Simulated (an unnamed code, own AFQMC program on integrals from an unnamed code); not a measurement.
# The bromine atom (doublet): quantum Monte Carlo beside coupled cluster, aug-cc-pVTZ

Aim: compute the bromine atom (doublet) with auxiliary-field quantum Monte Carlo on the same integrals as coupled cluster, and set the energies side by side.

Method: aug-cc-pVTZ, frozen cores; program: unnamed code, Gaussian basis, and an in-house AFQMC program on its integrals; all values are calculated.

Plan: PBE (unrestricted); r2SCAN (unrestricted); PBE0 (unrestricted); B3LYP (unrestricted); CCSD(T) on UHF; wB97M-V (unrestricted); B2PLYP (unrestricted); CCSDT(Q) on UHF; Phaseless AFQMC, CISD trial on UHF; Phaseless AFQMC, single-determinant trial on UHF; Free-projection AFQMC, CISD trial on UHF.

## Step 1: The atom

A free atom, in its lowest state of this spin that the program finds. No spin-orbit coupling is included. The filled d shell of Br may be among the frozen orbitals whatever the setting's name suggests; the logs give the count.

1 atom, charge 0, spin multiplicity 2.

## Step 2: PBE (unrestricted)

in.yaml reads:

```yaml
crystal:
  periodic: [false, false, false]
  atoms:
    - {symbol: Br, position_ang: [0.000000, 0.000000, 0.000000]}
basis:
  gaussian: {orbitals: aug-cc-pVTZ}
magnetization: {spin_polarized: true, initial_magnetization: 1}
hamiltonian: {xc: {name: PBE}}
output: {orbitals: {seedname: orbitals}}
```

Run with:

```sh
> dft run in.yaml --threads 1 --pin off --events-out ev --progress --plain --max-ram 8192MiB --backend cpu
```

Log:

```text
Functional definition: PBE
  name "PBE"
  cite "Perdew, Burke & Ernzerhof, Phys. Rev. Lett. 77, 3865 (1996) doi:10.1103/PhysRevLett.77.3865"
  parent pbe
  parameter kappa = 0.804
  parameter beta = 0.06672455060314922
  exchange = pbe_x(kappa = kappa, mu = beta*pi^2/3)
  correlation = pbe_c(beta = beta)
439 factors; their error is unknown
mean field evaluation 1: about -70035.6487 eV, gradient 6.2e0 eV
mean field evaluation 2: about -70035.4937 eV, gradient 7.1e0 eV
mean field evaluation 4: about -70035.7544 eV, gradient 2.0e0 eV
mean field evaluation 8: about -70035.7758 eV, gradient 6.5e-2 eV
mean field evaluation 16: about -70035.7758 eV, gradient 4.9e-3 eV
mean field -70035.77578217 eV, -2573.7672880409 hartree, gradient 8.0e-5 eV, S^2 0.752577; 2 other end points of the search recorded, 0 dependent functions left out
reference -70035.77581553 eV, -2573.7672892667 hartree; 18, 17 occupied and 41, 42 virtual orbitals, 439 factors
Total energy: -70035.77581553 eV, -2573.7672892667 hartree
```

It took 1.4 s on 1 thread of AMD EPYC 7R13 (Zen 3), shared host.

From the report: ⟨S²⟩ of the determinant 0.753 (pure doublet: 0.75).

## Step 3: r2SCAN (unrestricted)

Edit in.yaml of step 2 so:

```diff
@@ -7,3 +7,2 @@
 magnetization: {spin_polarized: true, initial_magnetization: 1}
-hamiltonian: {xc: {name: PBE}}
-output: {orbitals: {seedname: orbitals}}
+hamiltonian: {xc: {name: r2SCAN}}
```

The command is unchanged.

Log:

```text
Functional definition: r2SCAN
  name "r2SCAN"
  cite "Furness, Kaplan, Ning, Perdew & Sun, J. Phys. Chem. Lett. 11, 8208 (2020) doi:10.1021/acs.jpclett.0c02405"
  cite "Furness, Kaplan, Ning, Perdew & Sun, J. Phys. Chem. Lett. 11, 9248 (2020) doi:10.1021/acs.jpclett.0c03077"
  parent r2scan
  parameter k0 = 0.174
  parameter k1 = 0.065
  parameter a1 = 4.9479
  exchange = r2scan_x(k0 = k0, k1 = k1, a1 = a1)
  correlation = r2scan_c
439 factors; their error is unknown
mean field evaluation 1: about -70045.7660 eV, gradient 5.1e0 eV
mean field evaluation 2: about -70045.8912 eV, gradient 1.3e0 eV
mean field evaluation 4: about -70045.8970 eV, gradient 5.5e-2 eV
mean field evaluation 8: about -70045.8912 eV, gradient 2.2e-3 eV
mean field evaluation 16: about -70045.8912 eV, gradient 1.8e-2 eV
mean field -70045.89124412 eV, -2574.1390244111 hartree, gradient 1.6e-5 eV, S^2 0.754772; 1 other end points of the search recorded, 0 dependent functions left out
reference -70045.89125361 eV, -2574.1390247597 hartree; 18, 17 occupied and 41, 42 virtual orbitals, 439 factors
Total energy: -70045.89125361 eV, -2574.1390247597 hartree
```

Wall time 3 s (1 thread of AMD EPYC 7R13 (Zen 3), shared host).

From the report: ⟨S²⟩ of the determinant 0.755 (pure doublet: 0.75).

## Step 4: PBE0 (unrestricted)

Edit in.yaml of step 3 so:

```diff
@@ -7,2 +7,3 @@
 magnetization: {spin_polarized: true, initial_magnetization: 1}
-hamiltonian: {xc: {name: r2SCAN}}
+hamiltonian: {xc: {name: PBE0}}
+output: {orbitals: {seedname: orbitals}}
```

Launched as before.

Log:

```text
Functional definition: PBE0
  name "PBE0"
  cite "Adamo & Barone, J. Chem. Phys. 110, 6158 (1999) doi:10.1063/1.478522"
  cite "Perdew, Burke & Ernzerhof, Phys. Rev. Lett. 77, 3865 (1996) doi:10.1103/PhysRevLett.77.3865"
  parent pbe
  parameter a = 0.25
  parameter kappa = 0.804
  parameter beta = 0.06672455060314922
  exchange = (1 - a)*pbe_x(kappa = kappa, mu = beta*pi^2/3) + a*exact_x
  correlation = pbe_c(beta = beta)
376 factors; integrals over basis functions are off by at most 1.8e-4 eV
mean field evaluation 1: about -70038.1568 eV, gradient 4.6e0 eV
mean field evaluation 2: about -70038.2575 eV, gradient 1.2e0 eV
mean field evaluation 4: about -70038.2614 eV, gradient 3.4e-1 eV
mean field evaluation 8: about -70038.2618 eV, gradient 1.3e-3 eV
mean field -70038.26183194 eV, -2573.8586486848 hartree, gradient 7.8e-6 eV, S^2 0.753619; 0 other end points of the search recorded, 0 dependent functions left out
reference -70038.26185457 eV, -2573.8586495164 hartree; 18, 17 occupied and 41, 42 virtual orbitals, 376 factors
Total energy: -70038.26185457 eV, -2573.8586495164 hartree
```

It took 1 s on 1 thread of AMD EPYC 7R13 (Zen 3), shared host.

From the report: ⟨S²⟩ of the determinant 0.754 (pure doublet: 0.75).

## Step 5: B3LYP (unrestricted)

Edit in.yaml of step 4 so:

```diff
@@ -7,3 +7,2 @@
 magnetization: {spin_polarized: true, initial_magnetization: 1}
-hamiltonian: {xc: {name: PBE0}}
-output: {orbitals: {seedname: orbitals}}
+hamiltonian: {xc: {name: B3LYP}}
```

Launched as before.

Log:

```text
Functional definition: B3LYP
  name "B3LYP"
  cite "Stephens, Devlin, Chabalowski & Frisch, J. Phys. Chem. 98, 11623 (1994) doi:10.1021/j100096a001"
  cite "Becke, Phys. Rev. A 38, 3098 (1988) doi:10.1103/PhysRevA.38.3098"
  cite "Lee, Yang & Parr, Phys. Rev. B 37, 785 (1988) doi:10.1103/PhysRevB.37.785"
  cite "Vosko, Wilk & Nusair, Can. J. Phys. 58, 1200 (1980) doi:10.1139/p80-159"
  parameter a0 = 0.2
  parameter ax = 0.72
  parameter ac = 0.81
  exchange = (1 - a0 - ax)*slater_x + ax*b88_x + a0*exact_x
  correlation = (1 - ac)*vwn_rpa_c + ac*lyp_c
376 factors; integrals over basis functions are off by at most 1.8e-4 eV
mean field evaluation 1: about -70047.1247 eV, gradient 4.8e0 eV
mean field evaluation 2: about -70047.2194 eV, gradient 1.3e0 eV
mean field evaluation 4: about -70047.2235 eV, gradient 2.4e-1 eV
mean field evaluation 8: about -70047.2238 eV, gradient 9.5e-4 eV
mean field -70047.22377504 eV, -2574.1879940190 hartree, gradient 7.8e-5 eV, S^2 0.752540; 0 other end points of the search recorded, 0 dependent functions left out
reference -70047.22393885 eV, -2574.1880000389 hartree; 18, 17 occupied and 41, 42 virtual orbitals, 376 factors
Total energy: -70047.22393885 eV, -2574.1880000389 hartree
```

Wall time 1.3 s (1 thread of AMD EPYC 7R13 (Zen 3), shared host).

From the report: ⟨S²⟩ of the determinant 0.753 (pure doublet: 0.75).

## Step 6: CCSD(T) on UHF

Edit in.yaml of step 5 so:

```diff
@@ -7,2 +7,2 @@
 magnetization: {spin_polarized: true, initial_magnetization: 1}
-hamiltonian: {xc: {name: B3LYP}}
+correlation: {method: ccsd_t, electrons: outside_noble_gas, hamiltonian_folder: ham}
```

Run with:

```sh
> dft run in.yaml --threads 1 --pin off --events-out ev --progress --plain --max-ram 24576MiB --backend cuda --devices 0, --max-vram 18GiB
```

Log:

```text
Functional definition: HF
  name "HF"
  cite "Fock, Z. Phys. 61, 126 (1930) doi:10.1007/BF01340294"
  parent pbe
  exchange = exact_x
  correlation = 0
376 factors; integrals over basis functions are off by at most 1.8e-4 eV
mean field evaluation 1: about -69999.6043 eV, gradient 5.1e0 eV
mean field evaluation 2: about -69999.6047 eV, gradient 5.1e0 eV
mean field evaluation 4: about -69999.8050 eV, gradient 5.4e-1 eV
mean field evaluation 8: about -69999.8081 eV, gradient 1.7e-3 eV
mean field evaluation 16: about -69999.8059 eV, gradient 5.7e-1 eV
mean field evaluation 32: about -69999.8015 eV, gradient 6.3e-1 eV
mean field evaluation 64: about -69999.6043 eV, gradient 5.1e0 eV
mean field evaluation 96: about -69999.8081 eV, gradient 1.1e-3 eV
mean field -69999.80805332 eV, -2572.4454983856 hartree, gradient 9.1e-7 eV, S^2 0.759574; 5 other end points of the search recorded, 0 dependent functions left out
14 core orbitals not correlated: weight in the atoms' cores, before any rotation towards them, 1.000 or more for the frozen orbitals, at most 0.000 for the correlated occupied ones
reference -69999.80805332 eV, -2572.4454983856 hartree; 4, 3 occupied and 41, 42 virtual orbitals, 376 factors
second order -3.70792083 eV of doubles, -0.00000000 eV of singles
cycle   1  -4.12094096 eV  change   -4.1e-1 eV  update   3.8e-2
cycle   2  -4.23443242 eV  change   -1.1e-1 eV  update   1.2e-2
cycle   3  -4.23995819 eV  change   -5.5e-3 eV  update   2.8e-3
cycle   4  -4.23976697 eV  change    1.9e-4 eV  update   6.0e-4
cycle   5  -4.23963971 eV  change    1.3e-4 eV  update   2.0e-4
cycle   6  -4.23966470 eV  change   -2.5e-5 eV  update   6.6e-5
cycle   7  -4.23967600 eV  change   -1.1e-5 eV  update   1.9e-5
cycle   8  -4.23967228 eV  change    3.7e-6 eV  update   5.5e-6
perturbative correction -0.13592141 eV, -0.0049950196 hartree
Total energy: -70004.18364701 eV, -2572.6062984876 hartree
```

It took 7.5 s on 1 × NVIDIA H100 80GB HBM3 with 1 thread of AMD EPYC 7R13 (Zen 3), shared host.

From the report: ⟨S²⟩ of the determinant 0.760 (pure doublet: 0.75); correlation -4.3756 eV; T1 0.007; largest double amplitude 0.04.

This run also writes the integrals to the folder ham.

## Step 7: wB97M-V (unrestricted)

in.yaml reads:

```yaml
crystal:
  periodic: [false, false, false]
  atoms:
    - {symbol: Br, position_ang: [0.000000, 0.000000, 0.000000]}
basis:
  gaussian: {orbitals: aug-cc-pVTZ}
magnetization: {spin_polarized: true, initial_magnetization: 1}
hamiltonian: {xc: {name: wB97M-V}}
output: {orbitals: {seedname: orbitals}}
```

Run with:

```sh
> dft run in.yaml --threads 1 --pin off --events-out ev --progress --plain --max-ram 8192MiB --backend cpu
```

Log:

```text
Functional definition: wB97M-V
  name "wB97M-V"
  cite "Mardirossian & Head-Gordon, J. Chem. Phys. 144, 214110 (2016) doi:10.1063/1.4952647"
  cite "Becke, J. Chem. Phys. 107, 8554 (1997) doi:10.1063/1.475007"
  cite "Vydrov & Van Voorhis, J. Chem. Phys. 133, 244103 (2010) doi:10.1063/1.3521275"
  # Of w^i u^j: cxij and so on, Table III.
  parameter omega = 0.3/bohr
  parameter cx = 0.15
  parameter cx01 = 1.007
  parameter cx10 = 0.259
  parameter css00 = 0.443
  parameter css04 = -1.437
  parameter css10 = -4.535
  parameter css20 = -3.390
  parameter css43 = 4.278
  parameter cos00 = 1.000
  parameter cos10 = 1.358
  parameter cos20 = 2.924
  parameter cos21 = -8.812
  parameter cos60 = -1.390
  parameter cos61 = 9.142
  parameter b = 6.0
  parameter c = 0.01
  gx(w, u) = 1 - cx + cx01*u + cx10*w
  gss(w, u) = css00 + css04*u^4 + css10*w + css20*w^2 + css43*w^4*u^3
  gos(w, u) = cos00 + cos10*w + (cos20 + cos21*u)*w^2 + (cos60 + cos61*u)*w^6
  exchange = spin_sum(e_x_unif_sr(omega)*gx(b97_w, b97_u_x)) + cx*exact_x_sr(omega) + exact_x_lr(omega)
  correlation = spin_sum(e_c_pw_mod_same_spin*gss(b97_w, b97_u_same))
      + integral(e_c_pw_mod_opposite_spin*gos(b97_w_opposite, b97_u_opposite)) + vv10(b, c)
376 factors; integrals over basis functions are off by at most 1.8e-4 eV
88 factors; integrals over basis functions are off by at most 4.4e-5 eV
mean field evaluation 1: about -70042.4324 eV, gradient 4.2e0 eV
mean field evaluation 2: about -70042.5099 eV, gradient 1.3e0 eV
mean field evaluation 4: about -70042.5135 eV, gradient 5.0e-1 eV
mean field evaluation 8: about -70042.5143 eV, gradient 1.6e-3 eV
mean field -70042.51426728 eV, -2574.0149228010 hartree, gradient 2.4e-5 eV, S^2 0.752303; 0 other end points of the search recorded, 0 dependent functions left out
reference -70042.51430580 eV, -2574.0149242166 hartree; 18, 17 occupied and 41, 42 virtual orbitals, 376 factors
Total energy: -70042.51430580 eV, -2574.0149242166 hartree
```

Wall time 3.6 s (1 thread of AMD EPYC 7R13 (Zen 3), shared host).

From the report: ⟨S²⟩ of the determinant 0.752 (pure doublet: 0.75).

## Step 8: B2PLYP (unrestricted)

Edit in.yaml of step 7 so:

```diff
@@ -7,3 +7,3 @@
 magnetization: {spin_polarized: true, initial_magnetization: 1}
-hamiltonian: {xc: {name: wB97M-V}}
-output: {orbitals: {seedname: orbitals}}
+hamiltonian: {xc: {name: B2PLYP}}
+correlation: {electrons: outside_noble_gas}
```

The command is unchanged.

Log:

```text
Functional definition: B2PLYP
  name "B2PLYP"
  cite "Grimme, J. Chem. Phys. 124, 034108 (2006) doi:10.1063/1.2148954"
  cite "Becke, Phys. Rev. A 38, 3098 (1988) doi:10.1103/PhysRevA.38.3098"
  cite "Lee, Yang & Parr, Phys. Rev. B 37, 785 (1988) doi:10.1103/PhysRevB.37.785"
  parameter a = 0.53
  parameter c = 0.27
  exchange = (1 - a)*b88_x + a*exact_x
  correlation = (1 - c)*lyp_c + c*(mp2_os + mp2_ss)
376 factors; integrals over basis functions are off by at most 1.8e-4 eV
mean field evaluation 1: about -70033.7840 eV, gradient 4.2e0 eV
mean field evaluation 2: about -70033.7843 eV, gradient 4.2e0 eV
mean field evaluation 4: about -70033.8923 eV, gradient 4.8e-1 eV
mean field evaluation 8: about -70033.8936 eV, gradient 2.1e-3 eV
mean field evaluation 16: about -70033.8936 eV, gradient 3.0e-6 eV
mean field -70033.89358674 eV, -2573.6981186348 hartree, gradient 3.0e-6 eV, S^2 0.754621; 0 other end points of the search recorded, 0 dependent functions left out
14 core orbitals not correlated: weight in the atoms' cores, before any rotation towards them, 1.000 or more for the frozen orbitals, at most 0.000 for the correlated occupied ones
reference -70033.89368854 eV, -2573.6981223757 hartree; 4, 3 occupied and 41, 42 virtual orbitals, 376 factors
second order -4.48389639 eV of doubles, -0.00000000 eV of singles
Total energy: -70035.10434056 eV, -2573.7426130170 hartree
```

Wall time 1.2 s (1 thread of AMD EPYC 7R13 (Zen 3), shared host).

From the report: ⟨S²⟩ of the determinant 0.755 (pure doublet: 0.75).

[end of part 1 of 2]
